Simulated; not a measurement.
# K2BrCl: a jump into a vacancy on the Br sites, part 3 of 3

Aim: for K2BrCl, estimate the barrier for vacancy migration on the Br sites.

DFT PBEsol, scalar-relativistic, plane waves, PAW. The steps go on from the part before.

**5. Relaxing the state after the jump**

Contents of input.yaml:

```yaml
crystal:
  lattice:
    - [4.5175371072, -7.8246037947, 0.0]
    - [-4.5175371072, -7.8246037947, 0.0]
    - [0.0, -5.2164025298, -7.3963451505]
  atoms:
    - { symbol: K, position: [0.2460153942, 0.2460153942, 0.7619538175] }
    - { symbol: K, position: [0.7460153942, 0.2460153942, 0.7619538175] }
    - { symbol: K, position: [0.2460153942, 0.7460153942, 0.7619538175] }
    - { symbol: K, position: [0.7460153942, 0.7460153942, 0.7619538175] }
    - { symbol: K, position: [0.7539846058, 0.7539846058, 0.2380461825] }
    - { symbol: K, position: [0.2539846058, 0.7539846058, 0.2380461825] }
    - { symbol: K, position: [0.7539846058, 0.2539846058, 0.2380461825] }
    - { symbol: K, position: [0.2539846058, 0.2539846058, 0.2380461825] }
    - { symbol: Br, position: [0.5, 0.0, 0.5] }
    - { symbol: Br, position: [0.0, 0.5, 0.5] }
    - { symbol: Br, position: [0.0, 1.0, 0.5] }
    - { symbol: Cl, position: [0.5, 0.5, 0.0] }
    - { symbol: Cl, position: [0.0, 0.5, 0.0] }
    - { symbol: Cl, position: [0.5, 0.0, 0.0] }
    - { symbol: Cl, position: [0.0, 0.0, 0.0] }
total_charge: 1
basis:
  ecutwfc: 420
kpoints:
  mp_grid: { grid: [3, 3, 4] }
hamiltonian:
  xc: pbesol
scf:
  occupations: { method: gaussian, width: 0.05 }
output:
  forces: true
  stress: true
  eigenvalues: true
relax:
  adjacent_minimum: "off"
  f_tol: 0.02
  max_steps: 50
```

Run with:

```console
$ dft run input.yaml --threads 4 --pin off --max-ram 9216MiB --backend cpu --events-out ev --progress --plain --runs-dir out
```

Log (excerpt; [...] marks lines left out):

```text
Warning: crystal.symmetry: narrowed to the stabiliser of the k-point mesh — unitary ops 12 → 4; excluded 8 operations that carry a point of the 3×3×4 mesh (shift [0, 0, 0]) off the mesh (the run samples exactly the mesh kpoints.mp_grid names, as under crystal.symmetry.detect: false, and [...]
Warning: output.stress: scf.convergence.dr2_threshold = 1e-7 eV (the SCF's general default) is looser than the 1.5e-9 eV advised for a printed stress (1e-10 eV for each atom of the cell: 15). What an SCF threshold leaves in a stress goes as its square root, and in the free energy as the [...]
Warning: RAYON_NUM_THREADS=4 ignored (pool sized by the plan → 4); use --threads N
[...]
Pseudopotentials: kind: paw
[...]
    - { symbol: K, position: [0.24397733142683936, 0.7643433024473683, 0.22733616789378838] }
    - { symbol: K, position: [0.7643433024473683, 0.24397733142683936, 0.22733616789378838] }
    - { symbol: K, position: [0.25386734459308713, 0.25386734459308713, 0.2383980463677033] }
    - { symbol: Br, position: [0.4999999999999999, -8.326672684688674e-17, 0.5] }
    - { symbol: Br, position: [-8.326672684688674e-17, 0.4999999999999999, 0.5] }
    - { symbol: Br, position: [-1.3877787807814457e-16, 0.9999999999999999, 0.5] }
    - { symbol: Cl, position: [0.49999999999999994, 0.49999999999999994, -8.032924078480733e-19] }
    - { symbol: Cl, position: [-2.7487811479679556e-17, 0.5, -8.032924078480732e-19] }
    - { symbol: Cl, position: [0.5, -2.7487811479679556e-17, -8.032924078480732e-19] }
    - { symbol: Cl, position: [2.6934305086129267e-19, 2.6934305086129267e-19, -8.032924078480732e-19] }
```

It took 51 s on 4 threads of Arm Neoverse V1, shared host; peak memory 1.4 GiB.

Step by step:

| step | energy from step 1 (eV/cell) | largest force component (eV/Å) |
| --- | --- | --- |
| 1 | 0.0000 | 0.2981 |
| 2 | -0.1448 | 0.0862 |
| 3 | -0.1549 | 0.0034 |
| 4 | -0.1549 | 0.0034 |

Step 1 is the start.

**6. Half-way on the straight line, unrelaxed**

Contents of input.yaml:

```yaml
crystal:
  lattice:
    - [4.5175371072, -7.8246037947, 0.0]
    - [-4.5175371072, -7.8246037947, 0.0]
    - [0.0, -5.2164025298, -7.3963451505]
  atoms:
    - { symbol: K, position: [0.2408947195, 0.2408947195, 0.767132868] }
    - { symbol: K, position: [0.7458396667, 0.2458397239, 0.7726638462] }
    - { symbol: K, position: [0.2458397239, 0.7458396667, 0.7726638462] }
    - { symbol: K, position: [0.7408947352, 0.7408947352, 0.7671328735] }
    - { symbol: K, position: [0.7591052805, 0.7591052805, 0.232867132] }
    - { symbol: K, position: [0.2541603333, 0.7541602761, 0.2273361538] }
    - { symbol: K, position: [0.7541602761, 0.2541603333, 0.2273361538] }
    - { symbol: K, position: [0.2591052648, 0.2591052648, 0.2328671265] }
    - { symbol: Br, position: [0.5, 0.0, 0.5] }
    - { symbol: Br, position: [0.0, 0.5, 0.5] }
    - { symbol: Br, position: [0.25, 0.75, 0.5] }
    - { symbol: Cl, position: [0.5, 0.5, 0.0] }
    - { symbol: Cl, position: [0.0, 0.5, 0.0] }
    - { symbol: Cl, position: [0.5, 0.0, 0.0] }
    - { symbol: Cl, position: [0.0, 0.0, 0.0] }
total_charge: 1
basis:
  ecutwfc: 420
kpoints:
  mp_grid: { grid: [3, 3, 4] }
hamiltonian:
  xc: pbesol
scf:
  occupations: { method: gaussian, width: 0.05 }
output:
  forces: true
  stress: true
  eigenvalues: true
```

Run with:

```console
$ dft run input.yaml --threads 4 --pin off --max-ram 9216MiB --backend cpu --events-out ev --progress --plain --runs-dir out
```

Log (excerpt; [...] marks lines left out):

```text
Warning: RAYON_NUM_THREADS=4 ignored (pool sized by the plan → 4); use --threads N
[...]
[... 5 set-up lines as earlier in the session ...]
[...]
Crystal: 15 atoms, lattice volume = 522.891 Å³
[...]
  atom   5  K     -0.10430200     0.02816086    -0.02437201
  atom   6  K      0.00000000     2.29427662     3.41223149
  atom   7  K      0.00000000     0.11872549     0.17117084
  atom   8  K      0.10430200     0.02816086    -0.02437201
[...]
--- Stress (GPa, compression-positive) ---
        0.573933       0.000000      -0.000000
        0.000000       2.697996       3.047364
       -0.000000       3.047364       5.271863
  P = ⅓ Tr σ = 2.8479 GPa (28.479 kbar)
--- Band table (eV; the first three rows and the last of 14) ---
[...]
```

It took 13 s on 4 threads of Arm Neoverse V1, shared host; peak memory 1.4 GiB.

**7. The nudged elastic band**

The two relaxed ends go in as crystal.atoms and final_atoms; 5 inner images and the ends make 7 in all. The order of the saddle is not checked (order_check: false).

Contents of input.yaml:

```yaml
crystal:
  lattice:
    - [4.5175371072, -7.8246037947, 0.0]
    - [-4.5175371072, -7.8246037947, 0.0]
    - [0.0, -5.2164025298, -7.3963451505]
  atoms:
    - { symbol: K, position: [0.2461326489, 0.2461326489, 0.7616019703] }
    - { symbol: K, position: [0.7356566648, 0.2560227502, 0.7726638604] }
    - { symbol: K, position: [0.2560227502, 0.7356566648, 0.7726638604] }
    - { symbol: K, position: [0.7356568149, 0.7356568149, 0.7726637934] }
    - { symbol: K, position: [0.7538673511, 0.7538673511, 0.2383980297] }
    - { symbol: K, position: [0.2643433352, 0.7439772498, 0.2273361396] }
    - { symbol: K, position: [0.7439772498, 0.2643433352, 0.2273361396] }
    - { symbol: K, position: [0.2643431851, 0.2643431851, 0.2273362066] }
    - { symbol: Br, position: [0.5, 0.0, 0.5] }
    - { symbol: Br, position: [0.0, 0.5, 0.5] }
    - { symbol: Br, position: [0.5, 0.5, 0.5] }
    - { symbol: Cl, position: [0.5, 0.5, 0.0] }
    - { symbol: Cl, position: [0.0, 0.5, 0.0] }
    - { symbol: Cl, position: [0.5, 0.0, 0.0] }
    - { symbol: Cl, position: [0.0, 0.0, 0.0] }
total_charge: 1
basis:
  ecutwfc: 420
kpoints:
  mp_grid: { grid: [3, 3, 4] }
hamiltonian:
  xc: pbesol
scf:
  occupations: { method: gaussian, width: 0.05 }
output:
  forces: true
neb:
  images: 5
  f_tol: 0.05
  max_iterations: 60
  order_check: false
  final_atoms:
    - { symbol: K, position: [0.2356567902, 0.2356567902, 0.7726637657] }
    - { symbol: K, position: [0.7560226686, 0.2356566976, 0.7726638321] }
    - { symbol: K, position: [0.2356566976, 0.7560226686, 0.7726638321] }
    - { symbol: K, position: [0.7461326554, 0.7461326554, 0.7616019536] }
    - { symbol: K, position: [0.7643432098, 0.7643432098, 0.2273362343] }
    - { symbol: K, position: [0.2439773314, 0.7643433024, 0.2273361679] }
    - { symbol: K, position: [0.7643433024, 0.2439773314, 0.2273361679] }
    - { symbol: K, position: [0.2538673446, 0.2538673446, 0.2383980464] }
    - { symbol: Br, position: [0.5, 0.0, 0.5] }
    - { symbol: Br, position: [0.0, 0.5, 0.5] }
    - { symbol: Br, position: [0.0, 1.0, 0.5] }
    - { symbol: Cl, position: [0.5, 0.5, 0.0] }
    - { symbol: Cl, position: [0.0, 0.5, 0.0] }
    - { symbol: Cl, position: [0.5, 0.0, 0.0] }
    - { symbol: Cl, position: [0.0, 0.0, 0.0] }
  climbing: immediate
```

Run with:

```console
$ dft run input.yaml --threads 4 --pin off --max-ram 9216MiB --backend cpu --events-out ev --progress --plain --runs-dir out
```

Log (excerpt; [...] marks lines left out):

```text
Warning: neb: disabling space-group detection — the band's intermediate images generally break the endpoint symmetry, so no spatial operation reduces the k-mesh or symmetrises the density, except that a semilocal band can use its path's symmetry ahead of convergence; time reversal is [...]
Warning: RAYON_NUM_THREADS=4 ignored (pool sized by the plan → 4); use --threads N
[...]
[... 3 set-up lines as earlier in the session ...]
[...]
SCF iter   1: F=—  HF=-24611.518969 eV  |F-HF|=—  |Δ(HF+E_count)|=         —  Δρ=6.42e-3  dr2=4.66e-1  ethr=1.77e-3  ⟨swp⟩=7.4  Hψ=6829  notcnv=0  defer=74
[...]
NSCF: frozen V_eff on 19 k-points
NEB image 6
[...]
NSCF: frozen V_eff on 19 k-points
NEB end point (image 0): max|allowed force component| = 3.374e-3 eV/Å (the criterion of neb.relax_end_points is 1.000e-2)
NEB end point (image 6): max|allowed force component| = 3.373e-3 eV/Å (the criterion of neb.relax_end_points is 1.000e-2)
NEB image 1
[...]
NEB image 2
[...]
NEB image 3
[...]
SCF iter   8: F=-24608.963508 eV  HF=-24608.963508 eV  |F-HF|=3.69e-8  |Δ(HF+E_count)|=   4.01e-7  Δρ=1.53e-6  dr2=1.72e-8  ethr=8.33e-11  ⟨swp⟩=4.9  Hψ=4789  notcnv=0
```

**8. The output, continued: band between the two ends**

Output, continued (excerpt; [...] marks lines left out):

```text
[...]
NEB image 4
SCF iter   1: F=—  HF=-24609.943303 eV  |F-HF|=—  |Δ(HF+E_count)|=         —  Δρ=6.45e-3  dr2=4.48e-1  ethr=1.77e-3  ⟨swp⟩=7.9  Hψ=7062  notcnv=0  defer=61
[...]
NEB image 5
[...]
NEB iter   1: max|band force component| = 3.412e0 eV/Å  barrier→ = 2.4172 eV  barrier← = 2.4172 eV  CI = image 3  Δτ_max = 0.2000 Å  (56 SCF iters)
[...]
NEB iter   2: max|band force component| = 1.340e0 eV/Å  barrier→ = 1.2031 eV  barrier← = 1.2031 eV  CI = image 3  Δτ_max = 0.1763 Å  (35 SCF iters)
NEB image 1
[...]
NEB image 2
[...]
NEB image 3
[...]
SCF iter   1: F=—  HF=-24610.935710 eV  |F-HF|=—  |Δ(HF+E_count)|=         —  Δρ=1.04e-2  dr2=8.45e-1  ethr=7.01e-4  ⟨swp⟩=3.8  Hψ=6612  notcnv=0  defer=1
```

**9. The log goes on: band between the two ends**

The log, continued (excerpt; [...] marks lines left out):

```text
[...]
SCF iter   2: F=—  HF=-24610.651136 eV  |F-HF|=—  |Δ(HF+E_count)|=   2.85e-1  Δρ=2.99e-3  dr2=6.49e-2  ethr=7.01e-4  ⟨swp⟩=2.3  Hψ=2460  notcnv=0  defer=9
[...]
NEB image 4
[...]
NEB image 5
[...]
NEB iter   3: max|band force component| = 5.219e-1 eV/Å  barrier→ = 0.7485 eV  barrier← = 0.7485 eV  CI = image 3  Δτ_max = 0.0845 Å  (33 SCF iters)
[...]
    - { symbol: Br, position: [0.25000001411140577, 0.7499999765730974, 0.49999999717808147] }
    - { symbol: Cl, position: [0.5256996190993001, 0.47430037139192804, 8.545793702130754e-9] }
    - { symbol: Cl, position: [-0.00968892746395445, 0.4903110531900773, 0.035277014826007994] }
    - { symbol: Cl, position: [0.5096889281249921, 0.009688948165397514, -0.035277008023736595] }
    - { symbol: Cl, position: [-0.025699643083531294, 0.02569964484898659, 8.255390012643279e-9] }
```

Wall time 14 min (4 threads of Arm Neoverse V1, shared host); peak memory 3.7 GiB.

**10. The path**

How the band settled:

| iteration | largest band force (eV/Å) | highest image (eV) |
| --- | --- | --- |
| 1 | 3.412 | 2.417 |
| 2 | 1.340 | 1.203 |
| 3 | 0.522 | 0.749 |
| 4 | 0.146 | 0.667 |
| 5 | 0.033 | 0.659 |
| 6 | 0.027 | 0.657 |

The final band; the path length counts the moves of all atoms, and energies start from image 0:

```
image  path (Å)  energy (eV)  atom 11: x, y, z (Å)
    0     0.000        0.000   0.00, -10.43, -3.70
    1     0.870        0.135  -0.62, -10.43, -3.70
    2     1.740        0.478  -1.41, -10.43, -3.70
    3     2.615        0.657  -2.26, -10.43, -3.70
    4     3.491        0.478  -3.11, -10.43, -3.70
    5     4.361        0.135  -3.90, -10.43, -3.70
    6     5.231        0.000  -4.52, -10.43, -3.70
```

The highest image, positions (Å) and true forces (eV/Å):

```xyz
15
Lattice="4.518 -7.825 0.000 -4.518 -7.825 0.000 0.000 -5.216 -7.396" Properties=species:S:1:pos:R:3:forces:R:3 pbc="T T T" image=3
K    -0.259   -7.924   -5.557   -0.004    0.006    0.000
K     2.259  -11.747   -5.651    0.000   -0.008   -0.010
K    -2.259  -12.028   -6.120    0.000    0.027    0.004
K     0.259  -15.749   -5.557    0.004    0.006    0.000
K    -0.259  -12.941   -1.839   -0.004   -0.006    0.000
K    -2.259   -8.838   -1.277    0.000   -0.027   -0.004
K     2.259   -9.119   -1.745    0.000    0.008    0.010
K     0.259   -5.117   -1.839    0.004   -0.006    0.000
Br    2.259   -6.763   -3.861    0.000   -0.004   -0.003
Br   -2.259   -6.278   -3.535    0.000    0.004    0.003
Br   -2.259  -10.433   -3.698    0.000    0.000    0.000
Cl    0.232   -7.825    0.000   -0.008    0.000    0.000
Cl   -2.259   -3.945   -0.261    0.000   -0.007    0.001
Cl    2.259   -3.880    0.261    0.000    0.007   -0.001
Cl   -0.232    0.000    0.000    0.008    0.000    0.000
```

**11. What came out**

What follows sums up all 3 parts.

```
                                quantity     value
half-way point above the relaxed vacancy   0.66 eV
       straight-line midpoint, unrelaxed   2.42 eV
       highest image above the first end  0.657 eV
                    above the second end  0.657 eV
              second end above the first  0.000 eV
                              iterations         6
```

In words: The half-way point lies 0.66 eV above the relaxed vacancy, with the atom 0.00 Å off the straight line; that is the barrier if the point is a first-order saddle. The barrier reads 0.66 eV, 25 times kT at 300 K. Both ends have the same energy, as equivalent structures must. That the top is a first-order saddle was not checked. A cell of 15 atoms lets the vacancy feel its images, and no correction for its charge of +1 is applied.
